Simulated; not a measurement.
# ZrH2Br: one candidate of a structure search

Where does this trial cell of ZrH2Br go when cell and atoms are let free?

Computed with an electronic-structure code (DFT PBE, scalar-relativistic, plane waves, PAW, unless a step's input says otherwise).

### Step 1. The system as given

It takes space group P6_3/mmc (No. 194, hexagonal). The conventional cell has a = 3.057 Å, b = 3.057 Å, c = 13.352 Å, α = 90.00°, β = 90.00°, γ = 120.00°. Zr (site symmetry -6m2) is surrounded by 6 H at 2.82 Å and 6 Zr at 3.06 Å. H (site symmetry 3m) is surrounded by 3 Br at 2.10 Å and 3 Zr at 2.82 Å. Around Br (site symmetry -3m) lie 6 H at 2.10 Å.

As a file:

```
CELL_PARAMETERS angstrom
3.05656 0.00000 0.00000
-1.52828 2.64706 0.00000
0.00000 0.00000 13.35205
ATOMIC_POSITIONS crystal
Zr 0.33333 0.66667 0.75000
Zr 0.66667 0.33333 0.25000
H 0.33333 0.66667 0.08555
H 0.66667 0.33333 0.58555
H 0.66667 0.33333 0.91445
H 0.33333 0.66667 0.41445
Br 0.00000 0.00000 0.50000
Br 0.00000 0.00000 0.00000
```

Recipe of the guess: species swapped into a database cell of Cr2GaC (P6_3/mmc, No. 194), with H on the Cr sites, Zr on the Ga sites and Br on the C sites. Lengths come from tabulated atomic sizes and are only a guess.

### Step 2. The guess as it stands, on a coarse mesh

File input.yaml:

```yaml
crystal:
  lattice:
    - [3.05655692, 0.0, 0.0]
    - [-1.52827846, 2.64705594, 0.0]
    - [0.0, 0.0, 13.35204777]
  atoms:
    - { symbol: Zr, position: [0.33333333, 0.66666667, 0.75] }
    - { symbol: Zr, position: [0.66666667, 0.33333333, 0.25] }
    - { symbol: H, position: [0.33333333, 0.66666667, 0.08554913] }
    - { symbol: H, position: [0.66666667, 0.33333333, 0.58554913] }
    - { symbol: H, position: [0.66666667, 0.33333333, 0.91445087] }
    - { symbol: H, position: [0.33333333, 0.66666667, 0.41445087] }
    - { symbol: Br, position: [0.0, 0.0, 0.5] }
    - { symbol: Br, position: [0.0, 0.0, 0.0] }
basis:
  ecutwfc: 420
kpoints:
  mp_grid: { grid: [6, 6, 2] }
hamiltonian:
  xc: pbe
scf:
  occupations: { method: gaussian, width: 0.1 }
  lower_state_search: "off"
output:
  forces: true
  stress: true
  eigenvalues: true
```

On the command line:

```bash
$ dft run input.yaml --threads 1 --pin off --max-ram 2560MiB --backend cpu --events-out ev --progress --plain --runs-dir out
```

Log, shortened:

```text
Warning: RAYON_NUM_THREADS=1 ignored (pool sized by the plan → 1); use --threads N
[...]
Pseudopotentials: kind: paw
Pseudopotential: Zr, paw, valence charge 12, recommended cutoff 420 eV (normal), Zr.paw
Pseudopotential: H, paw, valence charge 1, recommended cutoff 420 eV (normal), H.paw
Pseudopotential: Br, paw, valence charge 7, recommended cutoff 420 eV (normal), Br.paw
Functional definition: PBE
[...]
Crystal: 8 atoms, lattice volume = 108.030 Å³
Basis set: ecut = 420 eV, 2061 PW (Γ), exchange–correlation on 48×48×180 points (8 copies of the dense FFT grid, shifted against one another)
Bands: 29, of which v1, the nominal top of the filled ones, is band 21 counted from 1 (20 counted from 0)
Symmetry: 24 space group operations
[...]
Fermi energy:    9.676702 eV
[...]
--- Forces (eV/Å), atoms counted from 1 ---
  atom   1  Zr     0.00000000     0.00000000     0.00000000
  atom   2  Zr    -0.00000000    -0.00000000    -0.00000000
  atom   3  H     -0.00000000     0.00000000     1.31555825
  atom   4  H     -0.00000000     0.00000000     1.31555825
  atom   5  H      0.00000000    -0.00000000    -1.31555825
  atom   6  H      0.00000000    -0.00000000    -1.31555825
  atom   7  Br    -0.00000000     0.00000000     0.00000000
  atom   8  Br     0.00000000     0.00000000    -0.00000000
[...]
--- Stress (GPa, compression-positive) ---
       13.368998      -0.000000       0.000000
       -0.000000      13.368998      -0.000000
        0.000000      -0.000000     -12.307416
  P = ⅓ Tr σ = 4.8102 GPa (48.102 kbar)
--- Band table (eV; the first three rows and the last of 14) ---
[... band rows left out ...]
[...]
```

Wall time 1.6 s (1 thread of Intel Xeon 6975P-C (Granite Rapids), shared host); peak memory 0.42 GiB.

The probe gives pressure 4.8 GPa, largest force 1.32 eV/Å, gap on this mesh none (metal). A guess like this is first relaxed loosely on the coarse mesh.

### Step 3. A loose first relaxation

Edit input.yaml of step 2 so:

```diff
@@ -27 +27,6 @@
   eigenvalues: true
+relax:
+  adjacent_minimum: "off"
+  f_tol: 0.04
+  max_steps: 70
+  cell: { stress_tol: 0.4 }
```

On the command line:

```bash
$ dft run input.yaml --threads 1 --pin off --max-ram 2560MiB --backend cpu --events-out ev --progress --plain --runs-dir out
```

Log:

```text
Warning: RAYON_NUM_THREADS=1 ignored (pool sized by the plan → 1); use --threads N
Engine: dft, x86_64-unknown-linux-gnu
Pseudopotentials: kind: paw
Pseudopotential: Zr, paw, valence charge 12, recommended cutoff 420 eV (normal), Zr.paw
Pseudopotential: H, paw, valence charge 1, recommended cutoff 420 eV (normal), H.paw
Pseudopotential: Br, paw, valence charge 7, recommended cutoff 420 eV (normal), Br.paw
Functional definition: PBE
  parameter kappa = 0.804
  parameter beta = 0.06672455060314922
  exchange = pbe_x(kappa = kappa, mu = beta*pi^2/3)
  correlation = pbe_c(beta = beta)
Crystal: 8 atoms, lattice volume = 108.030 Å³
Basis set: ecut = 420 eV, 2061 PW (Γ), exchange–correlation on 48×48×180 points (8 copies of the dense FFT grid, shifted against one another)
Bands: 29, of which v1, the nominal top of the filled ones, is band 21 counted from 1 (20 counted from 0)
Symmetry: 24 space group operations
Space group: P63/mmc (ITA 194), of the structure as read, at distance tolerance 4.8e-5 Å
k-points: 14 of 72
Non-local potential: Zr, projectors of the file, l = 0: 3, l = 1: 2, l = 2: 2, l = 3: 2
Non-local potential: H, projectors of the file, l = 0: 2, l = 1: 1
Non-local potential: Br, projectors of the file, l = 0: 2, l = 1: 2, l = 2: 2
PAW form: soft (Blöchl's): semilocal exchange-correlation on the pseudo side does not see the compensation charge
PAW one-centre angular grid: Zr, 590 points (default); XC on 64 Gauss nodes
PAW one-centre angular grid: H, 110 points (default); XC on 64 Gauss nodes
PAW one-centre angular grid: Br, 110 points (default); XC on 64 Gauss nodes
Initial density: superposition of atomic densities (neutral atoms: chi_scale 0, normalization atom), corrected by the library's trained network
Initial wavefunctions: pseudopotential atomic-orbital guess
Functional: x = pbe(κ = 0.804, μ = 0.2195149727645171), c = pbe(β = 0.06672455060314922)
SCF iter   1: F=—  HF=-13990.608407 eV  |F-HF|=—  |Δ(HF+E_count)|=         —  Δρ=1.18e-2  dr2=7.43e-1  ethr=1.77e-3  ⟨swp⟩=6.1  Hψ=1885  notcnv=0
preconditioner: auto → none  [insulator: Δε(μ)=0.099 eV  Ē_g=7.417 eV  σ=0.100 eV  W_gap=0.51  n_scr=8 (ndim 8)  ℏωp=18.2 eV  f_vac=0.000  D(μ)=3.62/eV (n_scr^D=28)  ε∞_Penn≈7.0]
SCF iter   2: F=—  HF=-13990.502877 eV  |F-HF|=—  |Δ(HF+E_count)|=   1.06e-1  Δρ=4.14e-3  dr2=2.16e-2  ethr=1.77e-3  ⟨swp⟩=1.1  Hψ=521  notcnv=0  defer=1
SCF iter   3: F=—  HF=-13990.500511 eV  |F-HF|=—  |Δ(HF+E_count)|=   2.37e-3  Δρ=1.22e-3  dr2=1.04e-3  ethr=5.13e-5  ⟨swp⟩=2.1  Hψ=520  notcnv=0  defer=16
SCF iter   4: F=—  HF=-13990.500814 eV  |F-HF|=—  |Δ(HF+E_count)|=   3.03e-4  Δρ=2.65e-4  dr2=3.58e-5  ethr=2.47e-6  ⟨swp⟩=2.6  Hψ=612  notcnv=0  defer=16
SCF iter   5: F=—  HF=-13990.500823 eV  |F-HF|=—  |Δ(HF+E_count)|=   9.58e-6  Δρ=2.83e-5  dr2=8.69e-7  ethr=8.52e-8  ⟨swp⟩=2.4  Hψ=598  notcnv=0  defer=16
SCF iter   6: F=-13990.500823 eV  HF=-13990.500823 eV  |F-HF|=2.89e-8  |Δ(HF+E_count)|=   8.99e-8  Δρ=7.62e-6  dr2=2.64e-8  ethr=2.38e-10  ⟨swp⟩=10.1  Hψ=2143  notcnv=0
SCF 1 converged in 6 iterations: F = -13990.500823 eV  dr2 = 2.64e-8
relax step   1: F+E_penalty+E_count = -13990.50082322 eV  Δ(F+E_penalty+E_count) = +0.000e0 eV  max|allowed force component| = 1.316e0 eV/Å  Δτ_max = 0.0000 Å  P = +4.810 GPa  Ω = 108.030 Å³  (6 SCF iters, dr2 threshold 1.00e-7 eV, accepted)
Crystal: 8 atoms, lattice volume = 111.213 Å³
Basis set: ecut = 420 eV, 2179 PW (Γ), exchange–correlation on 48×48×180 points (8 copies of the dense FFT grid, shifted against one another)
Initial density: handed on by an earlier stage of this run
Initial wavefunctions: those handed on with the density
SCF iter   1: F=—  HF=-13992.598725 eV  |F-HF|=—  |Δ(HF+E_count)|=         —  Δρ=1.86e-2  dr2=1.89e0  ethr=3.10e-3  ⟨swp⟩=7.9  Hψ=1948  notcnv=0
preconditioner: auto → Kerker (q_TF=auto, 2.320 Å⁻¹)  [metal: Δε(μ)=0.025 eV  Ē_g=7.277 eV  σ=0.100 eV  W_gap=0.14  n_scr=14 (ndim 8)  ℏωp=18.0 eV  f_vac=0.000  D(μ)=5.42/eV (n_scr^D=54)]
SCF iter   2: F=—  HF=-13992.442189 eV  |F-HF|=—  |Δ(HF+E_count)|=   1.57e-1  Δρ=1.02e-2  dr2=6.60e-1  ethr=3.10e-3  ⟨swp⟩=1.0  Hψ=518  notcnv=0
preconditioner: auto → none  [insulator: Δε(μ)=0.164 eV  Ē_g=7.127 eV  σ=0.100 eV  W_gap=0.55  n_scr=14 (ndim 8)  ℏωp=18.0 eV  f_vac=0.000  D(μ)=5.69/eV (n_scr^D=66)  ε∞_Penn≈7.3]
SCF iter   3: F=—  HF=-13992.358822 eV  |F-HF|=—  |Δ(HF+E_count)|=   8.34e-2  Δρ=1.07e-3  dr2=1.66e-3  ethr=1.57e-3  ⟨swp⟩=2.0  Hψ=502  notcnv=0  defer=1
SCF iter   4: F=—  HF=-13992.358171 eV  |F-HF|=—  |Δ(HF+E_count)|=   6.51e-4  Δρ=1.64e-4  dr2=5.58e-5  ethr=3.96e-6  ⟨swp⟩=2.3  Hψ=682  notcnv=0  defer=29
SCF iter   5: F=—  HF=-13992.358159 eV  |F-HF|=—  |Δ(HF+E_count)|=   1.18e-5  Δρ=3.23e-5  dr2=7.89e-7  ethr=1.33e-7  ⟨swp⟩=2.4  Hψ=601  notcnv=0  defer=29
SCF iter   6: F=-13992.358159 eV  HF=-13992.358159 eV  |F-HF|=3.15e-8  |Δ(HF+E_count)|=   2.57e-7  Δρ=5.23e-6  dr2=5.38e-8  ethr=1.88e-9  ⟨swp⟩=8.8  Hψ=2083  notcnv=0
the search or the solves at the SCF's close seem to have found levels that the self-consistency loop had missed (the run counts 2). By its estimate they hold under 1e-12 electrons; where the run keeps them, the occupations were computed again with them
SCF 2 converged in 6 iterations: F = -13992.358159 eV  dr2 = 5.38e-8
relax step   2: F+E_penalty+E_count = -13992.35815918 eV  Δ(F+E_penalty+E_count) = -1.857e0 eV  max|allowed force component| = 1.736e0 eV/Å  Δτ_max = 0.1493 Å  P = -1.379 GPa  Ω = 111.213 Å³  energy of the carried Pulay correction = -1.457e-3 eV  (6 SCF iters, dr2 threshold 8.00e-7 eV, accepted)
Crystal: 8 atoms, lattice volume = 112.115 Å³
Basis set: ecut = 420 eV, 2225 PW (Γ), exchange–correlation on 48×48×180 points (8 copies of the dense FFT grid, shifted against one another)
iter 1 solved again at ethr=1.43e-3 eV; its pass at ethr=3.10e-3 eV (dr2=5.99e-1 eV) is discarded
SCF iter   1: F=—  HF=-13994.414211 eV  |F-HF|=—  |Δ(HF+E_count)|=         —  Δρ=1.29e-2  dr2=6.01e-1  ethr=1.43e-3  ⟨swp⟩=1.1  Hψ=2416  notcnv=0
preconditioner: auto → Kerker (q_TF=auto, 2.316 Å⁻¹)  [metal: Δε(μ)=0.075 eV  Ē_g=7.104 eV  σ=0.100 eV  W_gap=0.39  n_scr=26 (ndim 8)  ℏωp=17.9 eV  f_vac=0.000  D(μ)=5.52/eV (n_scr^D=52)]
SCF iter   2: F=—  HF=-13994.354553 eV  |F-HF|=—  |Δ(HF+E_count)|=   5.97e-2  Δρ=7.24e-3  dr2=2.22e-1  ethr=1.43e-3  ⟨swp⟩=1.0  Hψ=414  notcnv=0
SCF iter   3: F=—  HF=-13994.320434 eV  |F-HF|=—  |Δ(HF+E_count)|=   3.41e-2  Δρ=1.27e-3  dr2=2.60e-3  ethr=5.28e-4  ⟨swp⟩=1.9  Hψ=561  notcnv=0
SCF iter   4: F=—  HF=-13994.319585 eV  |F-HF|=—  |Δ(HF+E_count)|=   8.49e-4  Δρ=2.81e-4  dr2=4.20e-4  ethr=6.20e-6  ⟨swp⟩=2.4  Hψ=643  notcnv=0  defer=1
SCF iter   5: F=—  HF=-13994.319542 eV  |F-HF|=—  |Δ(HF+E_count)|=   4.29e-5  Δρ=1.09e-4  dr2=2.03e-5  ethr=9.99e-7  ⟨swp⟩=2.1  Hψ=451  notcnv=0  defer=1
SCF iter   6: F=—  HF=-13994.319542 eV  |F-HF|=—  |Δ(HF+E_count)|=   8.71e-8  Δρ=2.10e-5  dr2=1.20e-6  ethr=4.83e-8  ⟨swp⟩=2.0  Hψ=512  notcnv=0  defer=1
SCF iter   7: F=-13994.319542 eV  HF=-13994.319542 eV  |F-HF|=2.51e-10  |Δ(HF+E_count)|=   7.63e-8  Δρ=3.93e-6  dr2=2.33e-8  ethr=1.90e-9  ⟨swp⟩=8.9  Hψ=1810  notcnv=0
SCF 3 converged in 7 iterations: F = -13994.319542 eV  dr2 = 2.33e-8
relax step   3: F+E_penalty+E_count = -13994.31954187 eV  Δ(F+E_penalty+E_count) = -1.961e0 eV  max|allowed force component| = 1.946e0 eV/Å  Δτ_max = 0.1758 Å  P = -5.138 GPa  Ω = 112.115 Å³  energy of the carried Pulay correction = -1.862e-3 eV  (7 SCF iters, dr2 threshold 8.00e-7 eV, accepted)
[... from here on, the SCF cycles and remarks between the steps are left out ...]
relax step   4: F+E_penalty+E_count = -13995.92299029 eV  Δ(F+E_penalty+E_count) = -1.603e0 eV  max|allowed force component| = 1.949e0 eV/Å  Δτ_max = 0.1410 Å  P = -3.585 GPa  Ω = 106.305 Å³  energy of the carried Pulay correction = +8.073e-4 eV  (6 SCF iters, dr2 threshold 8.00e-7 eV, accepted)
relax step   5: F+E_penalty+E_count = -13997.45733788 eV  Δ(F+E_penalty+E_count) = -1.534e0 eV  max|allowed force component| = 1.630e0 eV/Å  Δτ_max = 0.1745 Å  P = -1.530 GPa  Ω = 101.550 Å³  energy of the carried Pulay correction = +3.102e-3 eV  (6 SCF iters, dr2 threshold 8.00e-7 eV, accepted)
relax step   6: F+E_penalty+E_count = -13998.41998518 eV  Δ(F+E_penalty+E_count) = -9.626e-1 eV  max|allowed force component| = 1.001e0 eV/Å  Δτ_max = 0.1910 Å  P = +0.447 GPa  Ω = 99.048 Å³  energy of the carried Pulay correction = +4.352e-3 eV  (6 SCF iters, dr2 threshold 8.00e-7 eV, accepted)
relax step   7: F+E_penalty+E_count = -13998.79058827 eV  Δ(F+E_penalty+E_count) = -3.706e-1 eV  max|allowed force component| = 1.944e-1 eV/Å  Δτ_max = 0.1912 Å  P = +0.784 GPa  Ω = 99.603 Å³  energy of the carried Pulay correction = +4.072e-3 eV  (6 SCF iters, dr2 threshold 8.00e-7 eV, accepted)
relax step   8: F+E_penalty+E_count = -13998.81455159 eV  Δ(F+E_penalty+E_count) = -2.396e-2 eV  max|allowed force component| = 3.862e-2 eV/Å  Δτ_max = 0.0600 Å  P = +0.616 GPa  Ω = 101.055 Å³  energy of the carried Pulay correction = +3.347e-3 eV  (6 SCF iters, dr2 threshold 8.00e-7 eV, accepted)
relax step   9: F+E_penalty+E_count = -13998.81715955 eV  Δ(F+E_penalty+E_count) = -2.608e-3 eV  max|allowed force component| = 8.799e-3 eV/Å  Δτ_max = 0.0064 Å  P = +0.237 GPa  Ω = 101.246 Å³  energy of the carried Pulay correction = +3.253e-3 eV  (6 SCF iters, dr2 threshold 8.00e-7 eV, accepted)
relax step  10: F+E_penalty+E_count = -13998.82517578 eV  Δ(F+E_penalty+E_count) = -8.016e-3 eV  max|allowed force component| = 8.231e-3 eV/Å  Δτ_max = 0.0000 Å  P = +0.296 GPa  Ω = 101.246 Å³  stress off target by 4.04e-1 GPa  SCF on the basis re-selected at this cell (its energy is not comparable with the rows above)  (6 SCF iters)
relax step  11: F+E_penalty+E_count = -13998.82542490 eV  Δ(F+E_penalty+E_count) = -2.491e-4 eV  max|allowed force component| = 1.242e-3 eV/Å  Δτ_max = 0.0006 Å  P = +0.026 GPa  Ω = 101.519 Å³  energy of the carried Pulay correction = -1.393e-4 eV  (6 SCF iters, dr2 threshold 4.07e-7 eV, accepted)
iter 1 solved again at ethr=5.13e-8 eV; its pass at ethr=3.10e-3 eV (dr2=2.16e-5 eV) is discarded
SCF iter   1: F=—  HF=-13998.825558 eV  |F-HF|=—  |Δ(HF+E_count)|=         —  Δρ=2.85e-5  dr2=2.07e-8  ethr=5.13e-8  ⟨swp⟩=4.0  Hψ=3200  notcnv=0
preconditioner: auto → Kerker (q_TF=auto, 2.355 Å⁻¹)  [metal: Δε(μ)=0.014 eV  Ē_g=7.867 eV  σ=0.100 eV  W_gap=0.08  n_scr=24 (ndim 8)  ℏωp=18.8 eV  f_vac=0.000  D(μ)=6.39/eV (n_scr^D=64)]
SCF iter   2: F=—  HF=-13998.825538 eV  |F-HF|=—  |Δ(HF+E_count)|=   2.00e-5  Δρ=1.45e-5  dr2=5.40e-9  ethr=4.92e-11  ⟨swp⟩=2.6  Hψ=748  notcnv=0
iter 3 did not close the SCF: its close was put off for the readings that it lacked (scf_convergence_deferred on its scf_iter line)
SCF iter   3: F=-13998.825539 eV  HF=-13998.825539 eV  |F-HF|=6.06e-10  |Δ(HF+E_count)|=   1.35e-6  Δρ=4.40e-7  dr2=7.68e-11  ethr=1.29e-11  ⟨swp⟩=2.1  Hψ=552  notcnv=0
iter 4 did not close the SCF: its close was put off for the readings that it lacked (scf_convergence_deferred on its scf_iter line)
SCF iter   4: F=-13998.825539 eV  HF=-13998.825539 eV  |F-HF|=2.55e-11  |Δ(HF+E_count)|=  5.64e-10  Δρ=1.61e-7  dr2=2.70e-11  ethr=1.00e-12  ⟨swp⟩=1.8  Hψ=455  notcnv=0
iter 5 did not close the SCF: its close was put off for the readings that it lacked (scf_convergence_deferred on its scf_iter line)
SCF iter   5: F=-13998.825539 eV  HF=-13998.825539 eV  |F-HF|=1.82e-12  |Δ(HF+E_count)|=  3.09e-11  Δρ=6.60e-8  dr2=3.01e-12  ethr=1.00e-12  ⟨swp⟩=1.1  Hψ=409  notcnv=0
iter 6 did not close the SCF: its close was put off for the readings that it lacked (scf_convergence_deferred on its scf_iter line)
SCF iter   6: F=-13998.825539 eV  HF=-13998.825539 eV  |F-HF|=5.46e-12  |Δ(HF+E_count)|=    0.00e0  Δρ=2.67e-8  dr2=5.56e-13  ethr=1.00e-12  ⟨swp⟩=1.1  Hψ=408  notcnv=0
SCF iter   7: F=-13998.825539 eV  HF=-13998.825539 eV  |F-HF|=1.82e-12  |Δ(HF+E_count)|=  1.82e-12  Δρ=3.25e-9  dr2=1.36e-14  ethr=1.00e-12  ⟨swp⟩=1.9  Hψ=988  notcnv=0
SCF 12 converged in 7 iterations: F = -13998.825539 eV  dr2 = 1.36e-14
relax step  12: F+E_penalty+E_count = -13998.82553907 eV  Δ(F+E_penalty+E_count) = -1.142e-4 eV  max|allowed force component| = 1.245e-3 eV/Å  Δτ_max = 0.0000 Å  P = +0.026 GPa  Ω = 101.519 Å³  stress off target by 3.11e-2 GPa  SCF on the basis re-selected at this cell (its energy is not comparable with the rows above)  (7 SCF iters)
basis re-selected at this cell: Δ(F+E_penalty+E_count) = -1.142e-4 eV, ΔP = +0.001 GPa vs the last step (what re-selecting the basis moved, of the pressure what is left beyond the Pulay correction that the steps carried, after the strain that the cell walked since its last selection, with what the two solves' SCF thresholds leave and, on support functions, any second-order correction that the steps lacked; it is no measure of the basis error at this ecutwfc). This SCF's stress stands 3.11e-2 GPa from its target on what of the cell is left free (relax.cell.stress_tol is 4.00e-1 GPa) and its largest allowed force component is 1.24e-3 eV/Å (relax.f_tol is 4.00e-2 eV/Å): within both
SCF converged after 7 iterations
Free energy (F): -13998.825539 eV
Harris-Foulkes:  -13998.825539 eV  (|F-HF|=1.82e-12)
Internal energy: -13998.793580 eV  (E = F + TS)
E sigma→0 (E₀):  -13998.809559 eV
Entropy (-TS):   -0.031959 eV (-3.995 meV/atom)
Fermi energy:    10.399387 eV
--- Per-component energies (eV) ---
  E_band       = -240.773365
  E_kinetic    = 986.275505
  E_local      = -1791.280418  (includes V_loc(G=0)·N_el)
  E_nonlocal   = 305.233267
  E_hartree    = 540.401477
  E_xc         = -888.289484
  E_vxc        = -636.037056  (∫ρ·V_xc dr)
  E_paw        = -10403.038013  (= ΣΔE_a)
  E_vpaw       = -185.763061  (= ΣTr[D̂ρ^β])
  E_aug_tail   = -0.004556  (compensation charges beyond the density's cutoff)
  E_ewald      = -2748.091357
  E_smearing   = -0.031959  (= −TS)
  E_closure    = 0.000000  (closes the sum)
  Σ components = -13998.825539   (vs F -13998.825539, Δ=0.00e0)
--- Forces (eV/Å), atoms counted from 1 ---
  atom   1  Zr     0.00000000     0.00000000    -0.00000000
  atom   2  Zr     0.00000000    -0.00000000     0.00000000
  atom   3  H      0.00000000     0.00000000    -0.00124489
  atom   4  H      0.00000000    -0.00000000    -0.00124489
  atom   5  H     -0.00000000    -0.00000000     0.00124489
  atom   6  H     -0.00000000     0.00000000     0.00124489
  atom   7  Br    -0.00000000    -0.00000000     0.00000000
  atom   8  Br    -0.00000000    -0.00000000     0.00000000
  max |Σ_I F_I| component: 1.82e-17 eV/Å
--- Stress (GPa, compression-positive) ---
        0.031094      -0.000000       0.000000
       -0.000000       0.031094      -0.000000
        0.000000      -0.000000       0.017240
  P = ⅓ Tr σ = 0.0265 GPa (0.265 kbar)
--- Band table (eV; the first three rows and the last of 14) ---
  k-point 0: bands = ["-39.2873", "-39.2873", "-17.4681", "-17.4598", "-16.9694", "-16.9694", "-16.9694", "-16.9694", "-6.0803", "-5.9355", "1.6267", "3.2176", "4.2366", "7.0209", "8.8974", "8.8974", "8.8986", "9.0413", "9.0413", "10.5818", "10.5818", "10.9939", "10.9939", "10.9961", "11.9305", "12.4527", "12.4527", "12.5694", "12.7801"]
  k-point 1: bands = ["-39.2873", "-39.2873", "-17.4640", "-17.4640", "-16.9694", "-16.9694", "-16.9694", "-16.9694", "-6.0093", "-6.0093", "2.1754", "2.1754", "5.6959", "5.6959", "8.9632", "8.9632", "8.9632", "8.9632", "10.0171", "10.0171", "10.7843", "10.7843", "10.7843", "10.7843", "12.3291", "12.3291", "12.6210", "12.6210", "12.6210"]
  k-point 2: bands = ["-39.2738", "-39.2738", "-17.4452", "-17.4383", "-17.1034", "-17.1030", "-16.9980", "-16.9979", "-5.8356", "-5.7294", "2.1572", "3.5380", "4.3403", "6.9097", "7.0900", "7.5084", "8.6460", "8.6924", "8.7816", "9.8662", "10.0832", "10.8534", "11.1903", "11.4898", "11.8389", "12.2736", "12.7597", "13.0402", "13.1409"]
  k-point 13: bands = ["-39.2262", "-39.2262", "-17.3635", "-17.3635", "-17.3556", "-17.3556", "-17.2978", "-17.2978", "-4.8163", "-4.8163", "4.0111", "4.0111", "4.5769", "4.5769", "5.8700", "5.8700", "6.5331", "6.5331", "7.8466", "7.8466", "10.3229", "10.3229", "12.2736", "12.2736", "12.4813", "12.4813", "15.1388", "15.1388", "15.1439"]
--- Relaxed structure (10 steps of the walk, 10 accepted, 2 SCFs on fresh bases) ---
  F+E_penalty+E_count = -13998.82553907 eV   max|allowed force component| = 1.245e-3 eV/Å   (the final SCF, on the basis selected at the relaxed cell)
  cell:  # Å, volume = 101.5191 Å³
    - [3.36184842247341, 1.3184202617837498e-33, 8.240126636148436e-35]
    - [-1.680924211236705, 2.911446137534613, -6.039895357352406e-18]
    - [3.5995588295478983e-34, -3.04659112434472e-17, 10.3719586922606]
  atoms:
    - { symbol: Zr, position: [0.33333333333333337, 0.6666666666666667, 0.75] }
    - { symbol: Zr, position: [0.6666666666666667, 0.33333333333333337, 0.25] }
    - { symbol: H, position: [0.33333333333333337, 0.6666666666666667, 0.16612362391949115] }
    - { symbol: H, position: [0.6666666666666667, 0.33333333333333337, 0.6661236239194911] }
    - { symbol: H, position: [0.6666666666666667, 0.33333333333333337, 0.8338763760805087] }
    - { symbol: H, position: [0.33333333333333337, 0.6666666666666667, 0.3338763760805087] }
    - { symbol: Br, position: [0.0, 0.0, 0.5] }
    - { symbol: Br, position: [-3.131915680722798e-35, -2.3575113447218325e-34, 7.795314273250868e-19] }
```

Wall time 23 s (1 thread of Intel Xeon 6975P-C (Granite Rapids), shared host); peak memory 0.44 GiB.

Relaxation path:

| step | energy from step 1 (eV/cell) | largest force component (eV/Å) | pressure (GPa) | volume (Å³) |
| --- | --- | --- | --- | --- |
| 1 | 0.0000 | 1.3156 | 4.81 | 108.03 |
| 2 | -1.8573 | 1.7360 | -1.38 | 111.21 |
| 3 | -3.8187 | 1.9455 | -5.14 | 112.12 |
| 4 | -5.4222 | 1.9488 | -3.58 | 106.31 |
| 5 | -6.9565 | 1.6302 | -1.53 | 101.55 |
| 6 | -7.9192 | 1.0012 | 0.45 | 99.05 |
| 7 | -8.2898 | 0.1944 | 0.78 | 99.60 |
| 8 | -8.3137 | 0.0386 | 0.62 | 101.06 |
| 9 | -8.3163 | 0.0088 | 0.24 | 101.25 |
| 10 | -8.3244 | 0.0082 | 0.30 | 101.25 |
| 11 | -8.3246 | 0.0012 | 0.03 | 101.52 |
| 12 | -8.3247 | 0.0012 | 0.03 | 101.52 |

Step 1 is the start. Steps 10, 12 each repeat the geometry before them on a plane-wave basis chosen anew, so the energy can jump there without any move.

|  | before | after | change |
| --- | --- | --- | --- |
| a (Å) | 3.057 | 3.362 | +10.0 % |
| b (Å) | 3.057 | 3.362 | +10.0 % |
| c (Å) | 13.352 | 10.372 | -22.3 % |
| volume (Å³/atom) | 13.50 | 12.69 | -6.0 % |
| shortest distance (Å) | 2.102 | 1.740 | -17.2 % |
| space group (0.01 Å) | P6_3/mmc | P6_3/mmc | same |

The run keeps the 24 symmetry operations of the start, so it could not have lowered the symmetry.

(Part 1 of 3 ends here.)
